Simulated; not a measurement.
**YC2(110) (I4/mmm bulk, slab 10 Å thick): what a tunnelling microscope would see**

Aim: relax YC2(110) (I4/mmm bulk, slab 10 Å thick), then simulate its STM images at several biases.

Program: an electronic-structure code. Level of theory: DFT PBE, scalar-relativistic, plane waves, PAW. These are calculated values, not measurements.

### Step 1. The structure to begin with

It takes space group Cmmm (No. 65, orthorhombic). The conventional cell has a = 5.200 Å, b = 6.188 Å, c = 27.400 Å, α = 90.00°, β = 90.00°, γ = 90.00°. Y (site symmetry mm2) is surrounded by 8 C at 2.44 to 2.68 Å. Around C (site symmetry m) lie 1 C at 1.30 Å. Y (site symmetry mm2) is surrounded by 10 C at 2.44 to 2.68 Å. Y (site symmetry mmm) is surrounded by 10 C at 2.44 to 2.68 Å. C (site symmetry m2m) has 1 C at 1.30 Å as nearest neighbours.

Structure file:

```
CELL_PARAMETERS angstrom
4.04153 0.00000 0.00000
0.69600 3.98115 0.00000
0.00000 0.00000 27.40041
ATOMIC_POSITIONS crystal
Y 0.50000 0.50000 0.31021
C 0.10490 0.10490 0.31021
C 0.89510 0.89510 0.31021
Y 0.00000 0.00000 0.40511
C 0.60490 0.60490 0.40511
C 0.39510 0.39510 0.40511
Y 0.50000 0.50000 0.50000
C 0.10490 0.10490 0.50000
C 0.89510 0.89510 0.50000
Y 0.00000 0.00000 0.59489
C 0.60490 0.60490 0.59489
C 0.39510 0.39510 0.59489
Y 0.50000 0.50000 0.68979
C 0.10490 0.10490 0.68979
C 0.89510 0.89510 0.68979
```

Slab cut from the bulk at the bulk's listed lattice constants, lower half held.

### Step 2. Relaxing the atoms

Input file input.yaml:

```yaml
crystal:
  lattice:
    - [4.04153276, 0.0, 0.0]
    - [0.69600391, 3.98115129, 0.0]
    - [0.0, 0.0, 27.4004094055]
  atoms:
    - { symbol: "Y", position: [0.5, 0.5, 0.3102143429] }
    - { symbol: C, position: [0.1049, 0.1049, 0.3102143429] }
    - { symbol: C, position: [0.8951, 0.8951, 0.3102143429] }
    - { symbol: "Y", position: [0.0, 0.0, 0.4051071715] }
    - { symbol: C, position: [0.6049, 0.6049, 0.4051071715] }
    - { symbol: C, position: [0.3951, 0.3951, 0.4051071715] }
    - { symbol: "Y", position: [0.5, 0.5, 0.5] }
    - { symbol: C, position: [0.1049, 0.1049, 0.5] }
    - { symbol: C, position: [0.8951, 0.8951, 0.5] }
    - { symbol: "Y", position: [0.0, 0.0, 0.5948928285] }
    - { symbol: C, position: [0.6049, 0.6049, 0.5948928285] }
    - { symbol: C, position: [0.3951, 0.3951, 0.5948928285] }
    - { symbol: "Y", position: [0.5, 0.5, 0.6897856571] }
    - { symbol: C, position: [0.1049, 0.1049, 0.6897856571] }
    - { symbol: C, position: [0.8951, 0.8951, 0.6897856571] }
basis:
  ecutwfc: 420.0
  fft_grid_basis: typed
kpoints:
  mp_grid: { grid: [7, 7, 1] }
hamiltonian:
  xc: pbe
scf:
  occupations: { method: gaussian, width: 0.1 }
output:
  forces: true
  eigenvalues: true
efield:
  axis: 3
  dipole_correction: true
  ramp_width: 0.04
relax:
  adjacent_minimum: "off"
  f_tol: 0.04
  max_steps: 40
  constraints: [{ sites: [0, 1, 2, 3, 4, 5] }]
```

Started as:

```
$ dft run input.yaml --threads 2 --pin off --max-ram 4423MiB --backend cpu --events-out ev --progress --plain --runs-dir out
```

What it wrote:

```text
Warning: RAYON_NUM_THREADS=2 ignored (pool sized by the plan → 2); use --threads N
Engine: dft, aarch64-unknown-linux-gnu
Pseudopotentials: kind: paw
Pseudopotential: Y, paw, valence charge 11, recommended cutoff 420 eV (normal), Y.paw
Pseudopotential: C, paw, valence charge 4, recommended cutoff 420 eV (normal), C.paw
Functional definition: PBE
  parameter kappa = 0.804
  parameter beta = 0.06672455060314922
  exchange = pbe_x(kappa = kappa, mu = beta*pi^2/3)
  correlation = pbe_c(beta = beta)
Crystal: 15 atoms, lattice volume = 440.871 Å³
Basis set: ecut = 420 eV, 8605 PW (Γ), exchange–correlation on 60×60×384 points (8 copies of the dense FFT grid, shifted against one another)
Bands: 63, of which v1, the nominal top of the filled ones, is band 48 counted from 1 (47 counted from 0)
Symmetry: 4 space group operations
k-points: 16 of 49
Non-local potential: Y, projectors of the file, l = 0: 3, l = 1: 2, l = 2: 2, l = 3: 1
Non-local potential: C, projectors of the file, l = 0: 2, l = 1: 2, l = 2: 1
PAW form: soft (Blöchl's): semilocal exchange-correlation on the pseudo side does not see the compensation charge
PAW one-centre angular grid: Y, 590 points (default); XC on 64 Gauss nodes
PAW one-centre angular grid: C, 110 points (default); XC on 64 Gauss nodes
Initial density: superposition of atomic densities (neutral atoms: chi_scale 0, normalization atom), corrected by the library's trained network
Initial wavefunctions: pseudopotential atomic-orbital guess
Functional: x = pbe(κ = 0.804, μ = 0.2195149727645171), c = pbe(β = 0.06672455060314922)
SCF iter   1: F=—  HF=-21754.479089 eV  |F-HF|=—  |Δ(HF+E_count)|=         —  Δρ=2.39e-3  dr2=3.07e-1  ethr=1.77e-3  p=0.000 e·Å  D=7.39e-14 V/Å  ΔV_dip=-0.00 eV  dr2_dipole=8.01e-8  V_vac-E_F(+/−)=2.73/2.73 eV  ⟨swp⟩=13.4  Hψ=5742  notcnv=0  defer=3
efield: sawtooth ramp at fractional position 0.9800 (placed from the atoms, in the widest stretch of the axis that holds none; the zero of the levels goes with the place), width 0.0400; the density the first Hamiltonian is built on has a dipole p = 0.000 e·Å; the dipole correction subtracts the counter field D = 7.39e-14 V/Å, which shifts the + side's vacuum level by -0.00 eV against the − side's; the planar-averaged density in the ramp window peaks in size at 1.3e-6 e/Å³
preconditioner: auto → LDOS  [metal: Δε(μ)=0.019 eV  Ē_g=8.526 eV  σ=0.100 eV  W_gap=0.10  n_scr=80 (ndim 8)  ℏωp=13.1 eV  f_vac=0.484  D(μ)=4.45/eV (n_scr^D=10)  β→1.0]
SCF iter   2: F=—  HF=-21754.453105 eV  |F-HF|=—  |Δ(HF+E_count)|=   2.60e-2  Δρ=1.37e-3  dr2=8.40e-3  ethr=3.23e-4  p=-0.000 e·Å  D=-2.22e-5 V/Å  ΔV_dip=0.00 eV  dr2_dipole=3.18e-7  V_vac-E_F(+/−)=1.98/1.98 eV  ⟨swp⟩=2.6  Hψ=1493  notcnv=0  defer=85
SCF iter   3: F=—  HF=-21754.454077 eV  |F-HF|=—  |Δ(HF+E_count)|=   9.72e-4  Δρ=6.22e-4  dr2=3.77e-3  ethr=8.84e-6  p=-0.000 e·Å  D=-6.03e-6 V/Å  ΔV_dip=0.00 eV  dr2_dipole=3.84e-10  V_vac-E_F(+/−)=1.96/1.96 eV  ⟨swp⟩=2.0  Hψ=1748  notcnv=0  defer=83
SCF iter   4: F=—  HF=-21754.453397 eV  |F-HF|=—  |Δ(HF+E_count)|=   6.80e-4  Δρ=1.69e-4  dr2=4.60e-4  ethr=3.97e-6  p=-0.000 e·Å  D=-5.53e-8 V/Å  ΔV_dip=0.00 eV  dr2_dipole=2.21e-9  V_vac-E_F(+/−)=1.93/1.93 eV  ⟨swp⟩=2.1  Hψ=1600  notcnv=0  defer=79
iter 5 did not close the SCF: its close was put off for the readings that it lacked (scf_convergence_deferred on its scf_iter line)
SCF iter   5: F=-21754.453331 eV  HF=-21754.453355 eV  |F-HF|=2.42e-5  |Δ(HF+E_count)|=   4.19e-5  Δρ=4.32e-5  dr2=3.18e-5  ethr=4.85e-7  p=0.000 e·Å  D=1.04e-7 V/Å  ΔV_dip=-0.00 eV  dr2_dipole=1.21e-10  V_vac-E_F(+/−)=1.92/1.92 eV  ⟨swp⟩=2.2  Hψ=1225  notcnv=0  defer=78
SCF iter   6: F=-21754.453351 eV  HF=-21754.453352 eV  |F-HF|=2.48e-7  |Δ(HF+E_count)|=   3.61e-6  Δρ=1.00e-5  dr2=8.22e-7  ethr=3.34e-8  p=0.000 e·Å  D=1.27e-7 V/Å  ΔV_dip=-0.00 eV  dr2_dipole=1.36e-11  V_vac-E_F(+/−)=1.91/1.91 eV  ⟨swp⟩=21.7  Hψ=5932  notcnv=0
SCF 1 converged in 6 iterations: F = -21754.453351 eV  dr2 = 8.22e-7
relax step   1: F+E_penalty+E_count = -21754.45335126 eV  Δ(F+E_penalty+E_count) = +0.000e0 eV  max|allowed force component| = 1.272e0 eV/Å  Δτ_max = 0.0000 Å  (6 SCF iters, dr2 threshold 4.00e-5 eV, accepted)
[... 12 lines left out ...]
relax step   2: F+E_penalty+E_count = -21754.57498242 eV  Δ(F+E_penalty+E_count) = -1.216e-1 eV  max|allowed force component| = 5.733e-1 eV/Å  Δτ_max = 0.1950 Å  (5 SCF iters, dr2 threshold 1.00e-4 eV, accepted)
[... 8 lines left out ...]
relax step   3: F+E_penalty+E_count = -21754.59980000 eV  Δ(F+E_penalty+E_count) = -2.482e-2 eV  max|allowed force component| = 1.411e-1 eV/Å  Δτ_max = 0.0346 Å  (5 SCF iters, dr2 threshold 2.05e-5 eV, accepted)
[... 12 lines left out ...]
relax step   4: F+E_penalty+E_count = -21754.60058877 eV  Δ(F+E_penalty+E_count) = -7.888e-4 eV  max|allowed force component| = 2.887e-2 eV/Å  Δτ_max = 0.0076 Å  (7 SCF iters, accepted)
SCF converged after 7 iterations
Free energy (F): -21754.600589 eV
Harris-Foulkes:  -21754.600589 eV  (|F-HF|=6.91e-11)
Internal energy: -21754.581781 eV  (E = F + TS)
E sigma→0 (E₀):  -21754.591185 eV
Entropy (-TS):   -0.018807 eV (-1.254 meV/atom)
Fermi energy:    3.989064 eV
Dipole field:    D = -0.026743 V/Å  (p = -0.065157 e·Å, saw-weighted, corrected)
Work function:   Φ+ = 2.6630 eV   Φ− = 1.9302 eV
Levels:          The Fermi level and band energies are counted from a zero that moves with the ramp; work functions are not
--- Per-component energies (eV) ---
  E_band       = -1079.794034
  E_kinetic    = 2398.735716
  E_local      = -69857.479383  (includes V_loc(G=0)·N_el)
  E_nonlocal   = 524.671473
  E_hartree    = 33885.041756
  E_xc         = -1346.544576
  E_vxc        = -1589.178730  (∫ρ·V_xc dr)
  E_paw        = -15114.400799  (= ΣΔE_a)
  E_vpaw       = -326.588588  (= ΣTr[D̂ρ^β])
  E_aug_tail   = 0.000083  (compensation charges beyond the density's cutoff)
  E_efield     = 0.000871  (sawtooth field / dipole correction)
  E_vefield    = -0.038766  (∫n·V_field dr)
  E_ewald      = 27755.393077
  E_smearing   = -0.018807  (= −TS)
  E_closure    = -0.000000  (closes the sum)
  Σ components = -21754.600589   (vs F -21754.600589, Δ=0.00e0)
--- Forces (eV/Å), atoms counted from 1 ---
  atom   1  Y      0.00000000     0.00000000     1.23666808
  atom   2  C     -0.04627708    -0.03888858    -0.43555724
  atom   3  C      0.04627708     0.03888858    -0.43555724
  atom   4  Y      0.00000000    -0.00000000     0.09157103
  atom   5  C      0.22291425     0.18732422    -0.23211624
  atom   6  C     -0.22291425    -0.18732422    -0.23211624
  atom   7  Y      0.00000000    -0.00000000     0.01261736
  atom   8  C      0.00082240     0.00069110    -0.00187442
  atom   9  C     -0.00082240    -0.00069110    -0.00187442
  atom  10  Y      0.00000000     0.00000000     0.01025814
  atom  11  C      0.02887189     0.02426227    -0.00110952
  atom  12  C     -0.02887189    -0.02426227    -0.00110952
  atom  13  Y     -0.00000000     0.00000000    -0.00986593
  atom  14  C     -0.00764413    -0.00642368     0.00003934
  atom  15  C      0.00764413     0.00642368     0.00003934
  max |Σ_I F_I| component: 1.26e-5 eV/Å
--- Band table (eV; the first three rows and the last of 16) ---
  k-point 0: bands = ["-39.1994", "-38.9486", "-38.5876", "-38.5393", "-38.5234", "-19.4455", "-19.2156", "-19.2108", "-19.0032", "-18.9674", "-18.8594", "-18.7567", "-18.7481", "-18.7315", "-18.6460", "-18.6057", "-18.5854", "-18.4567", "-18.3898", "-18.3700", "-11.4476", "-11.1801", "-11.1299", "-10.9702", "-10.9072", "-1.7960", "-1.7469", "-1.6465", "-1.6446", "-1.5324", "-1.3820", "-1.3217", "-1.0666", "-0.9246", "-0.7825", "-0.4762", "-0.1940", "-0.1769", "0.0567", "0.1940", "0.2723", "0.3755", "0.4205", "0.6279", "0.7032", "1.2987", "1.6257", "2.1611", "2.7989", "3.3213", "3.7965", "4.6078", "4.7116", "4.7832", "5.4577", "5.5176", "6.1987", "6.2330", "6.7413", "6.7579", "6.9177", "6.9266", "7.0678"]
[... 3 lines left out ...]
--- Relaxed structure (4 steps of the walk, 4 accepted, 0 SCFs on fresh bases) ---
  F+E_penalty+E_count = -21754.60058877 eV   max|allowed force component| = 2.887e-2 eV/Å
  atoms:
    - { symbol: Y, position: [0.49999999999999994, 0.5, 0.31021434290000005] }
    - { symbol: C, position: [0.10489999999999997, 0.1049, 0.31021434290000005] }
    - { symbol: C, position: [0.8950999999999999, 0.8950999999999999, 0.31021434290000005] }
    - { symbol: Y, position: [0.0, 0.0, 0.40510717150000003] }
    - { symbol: C, position: [0.6048999999999999, 0.6049, 0.40510717150000003] }
    - { symbol: C, position: [0.3950999999999999, 0.3951, 0.40510717150000003] }
    - { symbol: Y, position: [0.49999999999999994, 0.5, 0.500724517447062] }
    - { symbol: C, position: [0.10488353705417809, 0.1048835370541781, 0.49968378989031276] }
    - { symbol: C, position: [0.8951164629458219, 0.8951164629458218, 0.49968378989031276] }
    - { symbol: Y, position: [-3.9499608545913597e-19, 1.4537537538962148e-29, 0.5938432821830263] }
    - { symbol: C, position: [0.6060221597583964, 0.6060221597583962, 0.5943838944169365] }
    - { symbol: C, position: [0.39397784024160365, 0.39397784024160376, 0.5943838944169365] }
    - { symbol: Y, position: [0.49999999999999994, 0.5, 0.6837654644622293] }
    - { symbol: C, position: [0.10420436764196353, 0.10420436764196353, 0.6924252982043797] }
    - { symbol: C, position: [0.8957956323580365, 0.8957956323580363, 0.6924252982043797] }
```

Wall time 2 min (2 threads of Arm Neoverse V1, shared host); peak memory 0.88 GiB.

Step by step:

```
step  E - E(step 1) (eV/cell)  largest force component (eV/Å)
   1                   0.0000                          1.2722
   2                  -0.1216                          0.5733
   3                  -0.1464                          0.1411
   4                  -0.1472                          0.0289
```

Step 1 is the start.

A dipole layer in the vacuum cancels the field that periodic copies would set up if the slab's two faces differ.

Atoms 1, 2, 3, 4, 5, 6, counted from 1, stay fixed.

This gives work function 2.66 eV (top face), 1.93 eV (bottom face); dipole along +c -0.065 e·Å per cell.

[end of part 1 of 2]
